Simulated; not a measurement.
# C₈H₂₀O₂Si: a spread of methods and bases, part 2 of 3

Gaussian basis; the settings change from run to run.

## (5) wB97/6-31G*

Options: coordinates scaled by 0.92, density fitting with def2-universal-jkfit.

File in.yaml:

```yaml
crystal:
  periodic: [false, false, false]
  atoms:
    - {symbol: C, position_ang: [-2.997662, 0.661296, -1.017796]}
    - {symbol: C, position_ang: [-1.771498, -0.009122, -1.097435]}
    - {symbol: C, position_ang: [-1.919604, -1.226855, -1.766635]}
    - {symbol: C, position_ang: [-0.814338, 0.787257, -1.738275]}
    - {symbol: O, position_ang: [-1.382621, -0.314145, 0.121982]}
    - {symbol: Si, position_ang: [-0.704358, 0.535661, 1.159141]}
    - {symbol: O, position_ang: [0.754748, 0.788018, 0.903912]}
    - {symbol: C, position_ang: [1.789582, -0.010157, 1.056323]}
    - {symbol: C, position_ang: [2.152916, -0.012377, 2.408081]}
    - {symbol: C, position_ang: [2.810788, 0.535016, 0.273674]}
    - {symbol: C, position_ang: [1.483238, -1.306972, 0.625645]}
    - {symbol: H, position_ang: [-3.669984, 0.094891, -0.531973]}
    - {symbol: H, position_ang: [-2.896546, 1.529791, -0.522410]}
    - {symbol: H, position_ang: [-3.353449, 0.863511, -1.935793]}
    - {symbol: H, position_ang: [-2.243212, -1.080586, -2.706739]}
    - {symbol: H, position_ang: [-1.041524, -1.713594, -1.802266]}
    - {symbol: H, position_ang: [-2.582492, -1.807524, -1.285071]}
    - {symbol: H, position_ang: [-0.685015, 1.660549, -1.256831]}
    - {symbol: H, position_ang: [0.072188, 0.317096, -1.775629]}
    - {symbol: H, position_ang: [-1.105573, 0.992439, -2.677958]}
    - {symbol: H, position_ang: [-1.249936, 1.786097, 1.212177]}
    - {symbol: H, position_ang: [-0.894198, -0.152106, 2.323190]}
    - {symbol: H, position_ang: [1.412976, -0.388802, 2.974400]}
    - {symbol: H, position_ang: [2.343380, 0.924520, 2.715975]}
    - {symbol: H, position_ang: [2.975494, -0.570897, 2.555109]}
    - {symbol: H, position_ang: [2.536666, 0.553754, -0.692618]}
    - {symbol: H, position_ang: [3.004154, 1.476513, 0.564697]}
    - {symbol: H, position_ang: [3.652888, -0.007003, 0.357325]}
    - {symbol: H, position_ang: [1.199809, -1.304240, -0.337694]}
    - {symbol: H, position_ang: [0.737383, -1.705283, 1.169900]}
    - {symbol: H, position_ang: [2.286713, -1.903277, 0.719269]}
basis:
  gaussian: {orbitals: "6-31G*", fitting: {mean_field: def2-universal-jkfit}}
hamiltonian: {xc: {name: wB97}}
output: {forces: true}
```

The run is started by

```console
$ dft run in.yaml --threads 11 --pin off --events-out ev --progress --plain --max-ram 174080MiB --backend cpu
```

Output:

```text
Functional definition: wB97
  name "wB97"
  cite "Chai & Head-Gordon, J. Chem. Phys. 128, 084106 (2008) doi:10.1063/1.2834918"
  cite "Becke, J. Chem. Phys. 107, 8554 (1997) doi:10.1063/1.475007"
  parameter omega = 0.4/bohr
  parameter cx1 = 1.13116
  parameter cx2 = -2.74915
  parameter cx3 = 12.0900
  parameter cx4 = -5.71642
  parameter css1 = -2.55352
  parameter css2 = 11.8926
  parameter css3 = -26.9452
  parameter css4 = 17.0927
  parameter cos1 = 3.99051
  parameter cos2 = -17.0066
  parameter cos3 = 1.07292
  parameter cos4 = 8.88211
  # The coefficients of nought are those of the uniform gas.
  exchange = spin_sum(e_x_unif_sr(omega)*poly(b97_u_x, 1, cx1, cx2, cx3, cx4)) + exact_x_lr(omega)
  correlation = spin_sum(e_c_pw_same_spin*poly(b97_u_same, 1, css1, css2, css3, css4))
      + integral(e_c_pw_opposite_spin*poly(b97_u_opposite, 1, cos1, cos2, cos3, cos4))
1242 factors; integrals over basis functions are off by at most 4.7e-2 eV
1242 factors; integrals over basis functions are off by at most 4.5e-7 eV
mean field evaluation 1: about -20577.2391 eV, gradient 7.0e1 eV
mean field evaluation 2: about -20581.9063 eV, gradient 5.3e1 eV
mean field evaluation 4: about -20586.7560 eV, gradient 2.2e0 eV
mean field evaluation 8: about -20586.7632 eV, gradient 1.2e-1 eV
mean field evaluation 16: about -20586.7632 eV, gradient 3.1e-5 eV
mean field -20586.76321006 eV, -756.5495937602 hartree, gradient 3.1e-5 eV, S^2 0.000000; 0 other end points of the search recorded, 0 dependent functions left out
the calculation of the forces begins
reference -20586.76319932 eV, -756.5495933656 hartree; 49, 49 occupied and 160, 160 virtual orbitals, 1242 factors
Total energy: -20586.76319932 eV, -756.5495933656 hartree
Atom 0 at    -2.997662     0.661296    -1.017796 Å, force    -1.190583     0.687285    -0.165203 eV/Å
Atom 1 at    -1.771498    -0.009122    -1.097435 Å, force    -0.263300    -0.085527    -0.606529 eV/Å
Atom 2 at    -1.919604    -1.226855    -1.766635 Å, force    -0.289095    -1.085732    -1.072548 eV/Å
Atom 3 at    -0.814338     0.787257    -1.738275 Å, force     0.757807     0.773396    -0.731186 eV/Å
Atom 4 at    -1.382621    -0.314145     0.121982 Å, force    -1.314917    -4.998442     0.956716 eV/Å
Atom 5 at    -0.704358     0.535661     1.159141 Å, force    -2.318882     1.772622     3.836019 eV/Å
Atom 6 at     0.754748     0.788018     0.903912 Å, force     1.742960     4.667970    -1.672056 eV/Å
Atom 7 at     1.789582    -0.010157     1.056323 Å, force     0.636848    -0.200664    -0.009408 eV/Å
Atom 8 at     2.152916    -0.012377     2.408081 Å, force     0.525992    -0.170675     1.269952 eV/Å
Atom 9 at     2.810788     0.535016     0.273674 Å, force     1.358995     0.263434    -0.704951 eV/Å
Atom 10 at     1.483238    -1.306972     0.625645 Å, force    -0.122423    -1.261334    -0.317277 eV/Å
Atom 11 at    -3.669984     0.094891    -0.531973 Å, force    -2.872234    -2.253926     1.997809 eV/Å
Atom 12 at    -2.896546     1.529791    -0.522410 Å, force     0.258155     3.605457     2.020883 eV/Å
Atom 13 at    -3.353449     0.863511    -1.935793 Å, force    -1.604334     0.912554    -3.699964 eV/Å
Atom 14 at    -2.243212    -1.080586    -2.706739 Å, force    -1.331577     0.400304    -3.920860 eV/Å
Atom 15 at    -1.041524    -1.713594    -1.802266 Å, force     3.583218    -2.119994    -0.198233 eV/Å
Atom 16 at    -2.582492    -1.807524    -1.285071 Å, force    -2.721726    -2.492646     1.911625 eV/Å
Atom 17 at    -0.685015     1.660549    -1.256831 Å, force     0.628149     3.646825     1.820825 eV/Å
Atom 18 at     0.072188     0.317096    -1.775629 Å, force     3.754712    -1.849675    -0.243649 eV/Å
Atom 19 at    -1.105573     0.992439    -2.677958 Å, force    -1.048637     0.926637    -3.873565 eV/Å
Atom 20 at    -1.249936     1.786097     1.212177 Å, force    -1.408226     2.860348     0.212161 eV/Å
Atom 21 at    -0.894198    -0.152106     2.323190 Å, force    -0.417599    -1.462933     2.809897 eV/Å
Atom 22 at     1.412976    -0.388802     2.974400 Å, force    -2.957872    -1.525814     2.465017 eV/Å
Atom 23 at     2.343380     0.924520     2.715975 Å, force     0.814582     3.836479     1.392559 eV/Å
Atom 24 at     2.975494    -0.570897     2.555109 Å, force     3.372739    -2.261182     0.779940 eV/Å
Atom 25 at     2.536666     0.553754    -0.692618 Å, force    -1.030952     0.142742    -4.036148 eV/Å
Atom 26 at     3.004154     1.476513     0.564697 Å, force     0.882504     3.905956     1.113609 eV/Å
Atom 27 at     3.652888    -0.007003     0.357325 Å, force     3.576048    -2.114861     0.211507 eV/Å
Atom 28 at     1.199809    -1.304240    -0.337694 Å, force    -1.185021    -0.141547    -4.019473 eV/Å
Atom 29 at     0.737383    -1.705283     1.169900 Å, force    -3.017086    -1.806011     2.154783 eV/Å
Atom 30 at     2.286713    -1.903277     0.719269 Å, force     3.201754    -2.571048     0.317748 eV/Å
Dipole moment:     0.125370    -0.095590    -0.206799 e Å
```

Run time: 4.6 s. Hardware: 11 threads of AMD EPYC 7R13, shared host.

Largest force 5.256 eV/Å, dipole 1.25 D.

## (6) PBEsol/aug-cc-pVDZ

Options: multiplicity 3, restricted open-shell orbitals, atoms shaken by 0.03 Å, relativity set to none.

File in.yaml:

```yaml
crystal:
  periodic: [false, false, false]
  atoms:
    - {symbol: C, position_ang: [-3.268714, 0.739782, -1.135539]}
    - {symbol: C, position_ang: [-1.954234, -0.007427, -1.260572]}
    - {symbol: C, position_ang: [-2.036507, -1.328247, -1.862587]}
    - {symbol: C, position_ang: [-0.904857, 0.866628, -1.945245]}
    - {symbol: O, position_ang: [-1.502055, -0.356137, 0.128854]}
    - {symbol: Si, position_ang: [-0.722887, 0.614329, 1.233463]}
    - {symbol: O, position_ang: [0.851340, 0.851217, 1.014664]}
    - {symbol: C, position_ang: [1.958254, -0.004994, 1.199113]}
    - {symbol: C, position_ang: [2.302500, 0.025984, 2.597478]}
    - {symbol: C, position_ang: [3.047660, 0.580162, 0.269841]}
    - {symbol: C, position_ang: [1.651483, -1.438565, 0.653963]}
    - {symbol: H, position_ang: [-4.020743, 0.097401, -0.550045]}
    - {symbol: H, position_ang: [-3.087443, 1.660139, -0.575932]}
    - {symbol: H, position_ang: [-3.643644, 0.924281, -2.110415]}
    - {symbol: H, position_ang: [-2.478314, -1.147990, -2.992692]}
    - {symbol: H, position_ang: [-1.103487, -1.888190, -1.958940]}
    - {symbol: H, position_ang: [-2.804434, -1.950508, -1.410775]}
    - {symbol: H, position_ang: [-0.763706, 1.812991, -1.373220]}
    - {symbol: H, position_ang: [0.077204, 0.348894, -1.919215]}
    - {symbol: H, position_ang: [-1.213708, 1.089929, -2.883888]}
    - {symbol: H, position_ang: [-1.325969, 1.935613, 1.325657]}
    - {symbol: H, position_ang: [-0.969717, -0.181667, 2.501178]}
    - {symbol: H, position_ang: [1.534648, -0.490430, 3.231319]}
    - {symbol: H, position_ang: [2.554676, 1.022290, 2.939882]}
    - {symbol: H, position_ang: [3.241193, -0.561529, 2.766088]}
    - {symbol: H, position_ang: [2.796512, 0.557723, -0.780157]}
    - {symbol: H, position_ang: [3.280678, 1.552208, 0.643566]}
    - {symbol: H, position_ang: [3.926662, -0.003522, 0.388510]}
    - {symbol: H, position_ang: [1.307052, -1.386380, -0.363501]}
    - {symbol: H, position_ang: [0.759370, -1.851409, 1.293365]}
    - {symbol: H, position_ang: [2.483680, -2.062473, 0.781637]}
basis:
  gaussian: {orbitals: aug-cc-pVDZ}
magnetization: {spin_polarized: false, initial_magnetization: 2}
hamiltonian: {xc: {name: PBEsol}, pseudopotentials: {relativity: none}}
output: {forces: true}
```

The run is started by

```console
$ dft run in.yaml --threads 11 --pin off --events-out ev --progress --plain --max-ram 174080MiB --backend cuda --devices 0, --max-vram 75GiB
```

Output:

```text
Functional definition: PBEsol
  name "PBEsol"
  cite "Perdew et al., Phys. Rev. Lett. 100, 136406 (2008) doi:10.1103/PhysRevLett.100.136406"
  cite "Perdew, Burke & Ernzerhof, Phys. Rev. Lett. 77, 3865 (1996) doi:10.1103/PhysRevLett.77.3865"
  parent pbesol
  exchange = pbesol_x
  correlation = pbesol_c
3829 factors; their error is unknown
mean field evaluation 1: about -20447.8814 eV, gradient 1.5e2 eV
mean field evaluation 2: about -19793.0772 eV, gradient 4.3e2 eV
mean field evaluation 4: about -20478.3827 eV, gradient 9.7e1 eV
mean field evaluation 8: about -20502.9907 eV, gradient 1.3e1 eV
mean field evaluation 16: about -20503.5920 eV, gradient 5.3e0 eV
mean field evaluation 32: about -20503.5847 eV, gradient 1.4e-4 eV
mean field evaluation 64: about -20503.3385 eV, gradient 5.7e0 eV
mean field evaluation 96: about -20503.3423 eV, gradient 2.2e-1 eV
mean field evaluation 128: about -20503.5022 eV, gradient 3.7e-1 eV
mean field evaluation 160: about -20497.1364 eV, gradient 3.3e1 eV
mean field evaluation 192: about -20502.8455 eV, gradient 2.5e0 eV
mean field -20503.58468704 eV, -753.4928394200 hartree, gradient 4.2e-6 eV, S^2 2.000000; 12 other end points of the search recorded, 0 dependent functions left out
the calculation of the forces begins
reference -20503.58477013 eV, -753.4928424733 hartree; 50, 48 occupied and 387, 389 virtual orbitals, 3829 factors
Total energy: -20503.58477013 eV, -753.4928424733 hartree
Atom 0 at    -3.268714     0.739782    -1.135539 Å, force    -0.281049    -1.449184     2.073053 eV/Å
Atom 1 at    -1.954234    -0.007427    -1.260572 Å, force     0.589755     0.188232     1.767721 eV/Å
Atom 2 at    -2.036507    -1.328247    -1.862587 Å, force    -1.879133    -0.507489    -4.045451 eV/Å
Atom 3 at    -0.904857     0.866628    -1.945245 Å, force     1.631948    -0.432418     4.285921 eV/Å
Atom 4 at    -1.502055    -0.356137     0.128854 Å, force    -0.101480    -0.109942    -1.367459 eV/Å
Atom 5 at    -0.722887     0.614329     1.233463 Å, force    -2.547697     0.145536     1.096486 eV/Å
Atom 6 at     0.851340     0.851217     1.014664 Å, force     2.173765    -0.065382    -0.702404 eV/Å
Atom 7 at     1.958254    -0.004994     1.199113 Å, force    -0.697177    -0.048108    -1.806972 eV/Å
Atom 8 at     2.302500     0.025984     2.597478 Å, force     1.392444    -1.508996     1.949769 eV/Å
Atom 9 at     3.047660     0.580162     0.269841 Å, force    -0.463194    -0.525849     0.360227 eV/Å
Atom 10 at     1.651483    -1.438565     0.653963 Å, force    -2.700122     1.094438     1.482258 eV/Å
Atom 11 at    -4.020743     0.097401    -0.550045 Å, force     0.704035     0.609146    -0.625764 eV/Å
Atom 12 at    -3.087443     1.660139    -0.575932 Å, force    -0.102081     0.590886     0.105926 eV/Å
Atom 13 at    -3.643644     0.924281    -2.110415 Å, force    -0.656656     0.481288    -1.540613 eV/Å
Atom 14 at    -2.478314    -1.147990    -2.992692 Å, force     1.027578    -0.462969     2.044333 eV/Å
Atom 15 at    -1.103487    -1.888190    -1.958940 Å, force     0.496404    -0.017650     0.071998 eV/Å
Atom 16 at    -2.804434    -1.950508    -1.410775 Å, force    -0.403933    -0.445818     0.520248 eV/Å
Atom 17 at    -0.763706     1.812991    -1.373220 Å, force    -0.098392     0.026413    -0.086482 eV/Å
Atom 18 at     0.077204     0.348894    -1.919215 Å, force    -0.048355    -0.055497    -0.311925 eV/Å
Atom 19 at    -1.213708     1.089929    -2.883888 Å, force    -1.161101     0.743371    -3.758452 eV/Å
Atom 20 at    -1.325969     1.935613     1.325657 Å, force    -0.241979     0.907367    -0.044423 eV/Å
Atom 21 at    -0.969717    -0.181667     2.501178 Å, force     0.117481    -0.259314     0.140344 eV/Å
Atom 22 at     1.534648    -0.490430     3.231319 Å, force    -0.027074     0.416993    -0.112039 eV/Å
Atom 23 at     2.554676     1.022290     2.939882 Å, force    -0.204326     0.866491     0.388711 eV/Å
Atom 24 at     3.241193    -0.561529     2.766088 Å, force    -0.137951    -0.030207    -0.077249 eV/Å
Atom 25 at     2.796512     0.557723    -0.780157 Å, force    -0.522609     0.164431    -0.794641 eV/Å
Atom 26 at     3.280678     1.552208     0.643566 Å, force     0.117448     1.546075     0.246758 eV/Å
Atom 27 at     3.926662    -0.003522     0.388510 Å, force     1.362829    -1.116793     0.240480 eV/Å
Atom 28 at     1.307052    -1.386380    -0.363501 Å, force    -0.138050    -0.005250    -1.143718 eV/Å
Atom 29 at     0.759370    -1.851409     1.293365 Å, force     0.940007     0.540121    -0.520178 eV/Å
Atom 30 at     2.483680    -2.062473     0.781637 Å, force     1.858665    -1.279924     0.163540 eV/Å
Dipole moment:    -0.271776     0.282603     0.164814 e Å
```

Wall time 17 s (1 × H100 with 11 threads of AMD EPYC 7R13, shared host).

Largest force 4.606 eV/Å, dipole 2.04 D.

(Continued in part 3 of 3.)
